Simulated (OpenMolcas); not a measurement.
# A workflow on SnHClOF2 (SMILES [OH][Sn]([F])([F])[Cl]), part 3 of 3

OpenMolcas 26.06.

## 6. An energy scan at MC-PDFT[tPBE](2,2)/ANO-RCC-VDZP (DKH2, RICD fitting) (run 5)

step5.input reads:

```
* ClF2HOSn MC-PDFT
>>> COPY $CurrDir/step2.RasOrb $Project.RasOrb
>>> ForEach K in (1, 2, 3, 4, 5, 6, 7, 8, 9)

&GATEWAY
  Coord=$CurrDir/point$K.xyz
  Basis=ANO-RCC-VDZP
  Group=NoSym
  RICD

&SEWARD

&RASSCF
  FileOrb=$Project.RasOrb
  Spin=1
  Nactel=2 0 0
  Inactive=46
  Ras2=2
  OrbListing=Nothing

&MCPDFT
  KSDFT=T:PBE
>>> EndDo
```

The run is started by

```sh
$ export MOLCAS_MEM=1860
$ pymolcas step5.input > step5.log
```

Output:

```text
--- Start Module: gateway ---

                                              &GATEWAY

                       available to each process: 1.9 GB of memory, 1 thread

++    Symmetry information:
      ---------------------

                    Character Table for C1

                             E
                    a        1  x, y, xy, Rz, z, xz, Ry, yz, Rx, I
--

++    Basis set information:
      ----------------------

      Basis set label: O.ANO-RCC...3S2P1D.

      Electronic valence basis set:
      ------------------
      Associated Effective Charge   8.000000 au
      Associated Actual Charge      8.000000 au
      Nuclear Model: Point charge

      Shell  nPrim  nBasis  Cartesian Spherical Contaminant
         s      14       3        X
         p       9       2        X
         d       4       1                 X

      Basis set label: SN.ANO-RCC...6S5P3D1F.

      Electronic valence basis set:
      ------------------
      Associated Effective Charge  50.000000 au
      Associated Actual Charge     50.000000 au
      Nuclear Model: Point charge

      Shell  nPrim  nBasis  Cartesian Spherical Contaminant
         s      22       6        X
         p      19       5        X
         d      13       3                 X
         f       5       1                 X

      Basis set label: F.ANO-RCC...3S2P1D.

      Electronic valence basis set:
      ------------------
      Associated Effective Charge   9.000000 au
      Associated Actual Charge      9.000000 au
      Nuclear Model: Point charge

      Shell  nPrim  nBasis  Cartesian Spherical Contaminant
         s      14       3        X
         p       9       2        X
         d       4       1                 X

      Basis set label: CL.ANO-RCC...4S3P1D.

      Electronic valence basis set:
      ------------------
      Associated Effective Charge  17.000000 au
      Associated Actual Charge     17.000000 au
      Nuclear Model: Point charge

      Shell  nPrim  nBasis  Cartesian Spherical Contaminant
         s      17       4        X
         p      12       3        X
         d       5       1                 X

      Basis set label: H.ANO-RCC...2S1P.

      Electronic valence basis set:
      ------------------
      Associated Effective Charge   1.000000 au
      Associated Actual Charge      1.000000 au
      Nuclear Model: Point charge

      Shell  nPrim  nBasis  Cartesian Spherical Contaminant
         s       8       2        X
         p       4       1        X
--

++    Molecular structure info:
      -------------------------

                    ************************************************
                    **** Cartesian Coordinates / bohr, angstrom ****
                    ************************************************

     Center  Label                x              y              z                     x              y              z
        1      O1              -1.037484       0.620820       2.781533             -0.549013       0.328524       1.471924
        2      SN2              0.316316      -0.247698      -0.475977              0.167387      -0.131076      -0.251876
        3      F3               3.585731      -1.534223       0.098878              1.897487      -0.811876       0.052324
        4      F4              -1.565285      -2.914857      -1.935223             -0.828313      -1.542476      -1.024076
        5      CL5              0.461824       2.995639      -3.304708              0.244387       1.585224      -1.748776
        6      H6              -2.484990       1.380634       2.707033             -1.315000       0.730600       1.432500

                    ***************************************
                    *    InterNuclear Distances / bohr    *
                    ***************************************

               1 O1            2 SN2           3 F3            4 F4            5 CL5           6 H6
    1 O1       0.000000
    2 SN2      3.632970        0.000000
    3 F3       5.763243        3.560152        0.000000
    4 F4       5.918393        3.575410        5.707598        0.000000
    5 CL5      6.702986        4.306057        6.470150        6.396767        0.000000
    6 H6       1.636502        4.542062        7.221670        6.391216        6.887160        0.000000

                    *******************************************
                    *    InterNuclear Distances / angstrom    *
                    *******************************************

               1 O1            2 SN2           3 F3            4 F4            5 CL5           6 H6
    1 O1       0.000000
    2 SN2      1.922485        0.000000
    3 F3       3.049777        1.883951        0.000000
    4 F4       3.131879        1.892026        3.020331        0.000000
    5 CL5      3.547067        2.278667        3.423856        3.385023        0.000000
    6 H6       0.866000        2.403556        3.821543        3.382086        3.644528        0.000000
--

            Nuclear Potential Energy            687.48228709 au

--- Stop Module: gateway /rc=_RC_ALL_IS_WELL_ ---
--- Module gateway spent 12 seconds ---

--- Start Module: seward ---

                                              &SEWARD

                       available to each process: 1.9 GB of memory, 1 thread

[... 134 lines left out ...]
      Convergence after 13 iterations
[... 12 lines left out ...]
      conf/sym  11     Coeff  Weight
[... 14 lines left out ...]
      RASSCF energy for state  1                  -6908.14292024
[... 42 lines left out ...]
      Dipole Moment (debye):
[... 135 lines left out ...]
      Wave function energy weight                0.00
[... 262 lines left out ...]
      Nuclear repulsion energy =  686.63878787
[... 90 lines left out ...]
      printout of CI-coefficients larger than  0.05 for root  1
[... 9 lines left out ...]
      *                                                    Final results                                                     *
[... 19 lines left out ...]
::    RASSCF root number  1 Total energy:  -6908.15545802
[... 109 lines left out ...]
      Spin density orbitals for root   1 are written to the SPDORB.1 file
[... 117 lines left out ...]
      Total MCPDFT energy for state   1                                 -6911.92416872
[... 280 lines left out ...]
      Convergence after 13 iterations
[... 12 lines left out ...]
      conf/sym  11     Coeff  Weight
[... 14 lines left out ...]
      RASSCF energy for state  1                  -6908.14933790
[... 42 lines left out ...]
      Dipole Moment (debye):
[... 135 lines left out ...]
      Wave function energy weight                0.00
[... 262 lines left out ...]
      Nuclear repulsion energy =  684.89635243
[... 90 lines left out ...]
      printout of CI-coefficients larger than  0.05 for root  1
[... 9 lines left out ...]
      *                                                    Final results                                                     *
[... 19 lines left out ...]
::    RASSCF root number  1 Total energy:  -6908.12469470
[... 109 lines left out ...]
      Spin density orbitals for root   1 are written to the SPDORB.1 file
[... 117 lines left out ...]
      Total MCPDFT energy for state   1                                 -6911.89443167
[... 280 lines left out ...]
      Convergence after 15 iterations
[... 12 lines left out ...]
      conf/sym  11     Coeff  Weight
[... 14 lines left out ...]
      RASSCF energy for state  1                  -6908.08550412
[... 42 lines left out ...]
      Dipole Moment (debye):
[... 135 lines left out ...]
      Wave function energy weight                0.00
[... 262 lines left out ...]
      Nuclear repulsion energy =  682.55198485
[... 90 lines left out ...]
      printout of CI-coefficients larger than  0.05 for root  1
[... 9 lines left out ...]
      *                                                    Final results                                                     *
[... 19 lines left out ...]
::    RASSCF root number  1 Total energy:  -6908.04376593
[... 109 lines left out ...]
      Spin density orbitals for root   1 are written to the SPDORB.1 file
[... 117 lines left out ...]
      Total MCPDFT energy for state   1                                 -6911.80411428
[... 280 lines left out ...]
      Convergence after 16 iterations
[... 12 lines left out ...]
      conf/sym  11     Coeff  Weight
[... 14 lines left out ...]
      RASSCF energy for state  1                  -6908.01209281
[... 42 lines left out ...]
      Dipole Moment (debye):
[... 135 lines left out ...]
      Wave function energy weight                0.00
[... 262 lines left out ...]
      Nuclear repulsion energy =  679.94977429
[... 90 lines left out ...]
      printout of CI-coefficients larger than  0.05 for root  1
[... 9 lines left out ...]
      *                                                    Final results                                                     *
[... 19 lines left out ...]
::    RASSCF root number  1 Total energy:  -6907.99351796
[... 109 lines left out ...]
      Spin density orbitals for root   1 are written to the SPDORB.1 file
[... 117 lines left out ...]
      Total MCPDFT energy for state   1                                 -6911.73169749
[... 280 lines left out ...]
      Convergence after 19 iterations
[... 12 lines left out ...]
      conf/sym  11     Coeff  Weight
[... 14 lines left out ...]
      RASSCF energy for state  1                  -6907.98659145
[... 42 lines left out ...]
      Dipole Moment (debye):
[... 52 lines left out ...]
      NBO located      1.000 non-bonded electrons on atom SN2
      NBO located      1.000 non-bonded electrons on atom SN2
      NBO located      1.000 non-bonded electrons on atom SN2
      NBO located      1.000 non-bonded electrons on atom SN2
      NBO located      1.000 non-bonded electrons on atom SN2
      NBO located      1.000 non-bonded electrons on atom SN2
      NBO located      1.000 non-bonded electrons on atom SN2
      NBO located      1.000 non-bonded electrons on atom SN2
      NBO located      1.000 non-bonded electrons on atom SN2
      NBO located      1.000 non-bonded electrons on atom F3
      NBO located      1.014 non-bonded electrons on atom F3
      NBO located      1.004 non-bonded electrons on atom F3
      NBO located      1.000 non-bonded electrons on atom F4
      NBO located      1.012 non-bonded electrons on atom F4
      NBO located      0.999 non-bonded electrons on atom CL5
      NBO located      1.000 non-bonded electrons on atom CL5
      NBO located      1.000 non-bonded electrons on atom CL5
      NBO located      1.000 non-bonded electrons on atom CL5
      NBO located      1.000 non-bonded electrons on atom CL5
      NBO located      1.000 non-bonded electrons on atom CL5
      The remaining   12.664 electrons are to be considered as diffuse
--

--

      Average orbitals are written to the RASORB file
      Natural orbitals for root   1 are written to the RASORB.1 file
      Spin density orbitals for root   1 are written to the SPDORB.1 file

--- Stop Module: rasscf /rc=_RC_ALL_IS_WELL_ ---
--- Module rasscf spent 14 seconds ---

--- Start Module: mcpdft ---

                                              &MCPDFT

                       available to each process: 1.9 GB of memory, 1 thread

 ###############################################################################
 ###    WARNING: Deprecation warning: KSDF should be replaced                ###
 ###    with FUNC keyword                                                    ###
 ###############################################################################

++    Wave function specifications:
      -----------------------------

      Number of closed shell electrons          92
      Number of electrons in active shells       2
      Max number of holes in RAS1 space          0
      Max nr of electrons in RAS3 space          0
      Number of inactive orbitals               46
      Number of active orbitals                  2
      Number of secondary orbitals              60
      Spin quantum number                      0.0
      State symmetry                             1
      Number of CSFs                             3
      Number of RASSCF root(s) available         1
--

++    Orbital specifications:
      -----------------------

      Symmetry species                           1
                                                 a
      Frozen orbitals                            0
      Inactive orbitals                         46
      Active orbitals                            2
      RAS1 orbitals                              0
      RAS2 orbitals                              2
      RAS3 orbitals                              0
      Secondary orbitals                        60
      Deleted orbitals                           0
      Number of basis functions                108
--

++    MCPDFT specifications:
      ----------------------

      Cholesky decomposition                     On
      Type of calculation                        MC-PDFT
      On-Top Functional                          T:PBE
      Exchange scaling factor                    1.00
      Correlation scaling factor                 1.00
      Wave function energy weight                0.00
--

      Numerical integration parameters
      --------------------------------
      Radial quadrature type:                         MHL
      Size of radial grid:                            75
      Lebedev angular grid:                           29
      Angular grid pruned with the crowding factor:  3.00E+00
                                 and fading factor:  6.00E+00
      Screening threshold for integral computation:   1.00E-11
      Radial quadrature accuracy:                     1.00E-25
      Maximum batch size:                             128
      AO values are stored on disk

++    DFT functional specifications:
      ------------------------------
      Using Libxc version: 6.2.2
      Please cite the following reference:
      S. Lehtola, C. Steigemann, M. J.T. Oliveira, and M. A.L. Marques.,  SoftwareX 7, 1–5 (2018) doi:10.1016/j.softx.2017.11.002

      * Perdew, Burke & Ernzerhof
        - J. P. Perdew, K. Burke, and M. Ernzerhof.,  Phys. Rev. Lett. 77, 3865 (1996) doi:10.1103/PhysRevLett.77.3865
        - J. P. Perdew, K. Burke, and M. Ernzerhof.,  Phys. Rev. Lett. 78, 1396 (1997) doi:10.1103/PhysRevLett.78.1396
      * Perdew, Burke & Ernzerhof
        - J. P. Perdew, K. Burke, and M. Ernzerhof.,  Phys. Rev. Lett. 77, 3865 (1996) doi:10.1103/PhysRevLett.77.3865
        - J. P. Perdew, K. Burke, and M. Ernzerhof.,  Phys. Rev. Lett. 78, 1396 (1997) doi:10.1103/PhysRevLett.78.1396
--
   File JOBOLD not found -- use JOBIPH.
      The MO-coefficients are taken from the file:
      JOBIPH
 Reference MC-SCF energies taken from JOBIPH

++    MC-PDFT RESULTS, STATE 0001
      ---------------------------

      MCSCF reference energy                                            -6907.98659145

      Integrated total density:                                                 94.000
      Integrated alpha density before functional transformation:                47.000
      Integrated  beta density before functional transformation:                47.000
      Integrated alpha density  after functional transformation:                47.969
      Integrated  beta density  after functional transformation:                46.031
      Integrated alpha tau     before functional transformation:                 0.000
      Integrated  beta tau     before functional transformation:                 0.000
      Integrated alpha tau      after functional transformation:                 0.000
      Integrated  beta tau      after functional transformation:                 0.000
      NOTE:
      Densities after transformation are intermediate quantities
      and should not be interpreted as real spin densities

      Exchange energy scaling factor                                          1.000000
      Correlation energy scaling factor                                       1.000000

      Integrated alpha exchange energy                                     -110.592535
      Integrated beta  exchange energy                                     -109.615913
      Integrated  correlation   energy                                       -4.230941

      Nuclear Repulsion energy                                            678.29519410
      CASSCF contribution energy                                        -6687.28036430
      On-top energy                                                      -224.43938860

      Total MCPDFT energy for state   1                                 -6911.71975291
--

::    MCPDFT root number  1 Total energy:  -6911.71975291

--- Stop Module: mcpdft /rc=_RC_ALL_IS_WELL_ ---
--- Module mcpdft spent 2 seconds ---

>>> END FOREACH

.##################.
.# Happy landing! #.
.##################.

    Timing: Wall=328.91 User=308.94 System=16.14
```

It took 5.5 min on 1 thread of Intel Xeon Platinum 8259CL at 2.50GHz (Skylake/Cascade Lake), shared host; peak memory 0.37 GiB.

The scan, from its lowest point:

```csv
H6–O1 (Å),energy (kJ/mol)
0.866,36.4
0.962,0.0
1.058,13.8
1.203,78.1
1.395,187.1
1.636,315.2
1.924,427.9
2.309,505.3
2.886,536.7
```

## 7. Results

What follows sums up all 3 parts.

```
                                                         quantity           value
                               run 1, HF/ANO-RCC-MB: total energy  -6907.81714 Eh
                              run 1, HF/ANO-RCC-MB: dipole moment          2.40 D
                                run 1, HF/ANO-RCC-MB: HOMO energy       -13.72 eV
                                run 1, HF/ANO-RCC-MB: LUMO energy         0.43 eV
                              run 1, HF/ANO-RCC-MB: HOMO–LUMO gap        14.15 eV
                    run 2, CASSCF(2,2)/ANO-RCC-VDZP: total energy  -6908.15546 Eh
  run 2, CASSCF(2,2)/ANO-RCC-VDZP: dipole moment (CASSCF density)          3.04 D
       run 3, CASPT2(2,2)/ANO-RCC-VDZP: lowest energy of the scan  -6909.27246 Eh
    run 4, SC-NEVPT2(2,2)/ANO-RCC-VDZP: lowest energy of the scan  -6909.27305 Eh
run 5, MC-PDFT[tPBE](2,2)/ANO-RCC-VDZP: lowest energy of the scan  -6911.92417 Eh
```

In words: Mulliken charges (run 1, HF/ANO-RCC-MB) run from -0.82 on O1 to +2.11 on Sn2. Mulliken charges (run 2, CASSCF(2,2)/ANO-RCC-VDZP) run from -0.67 on F4 to +2.28 on Sn2; they depend strongly on the basis.
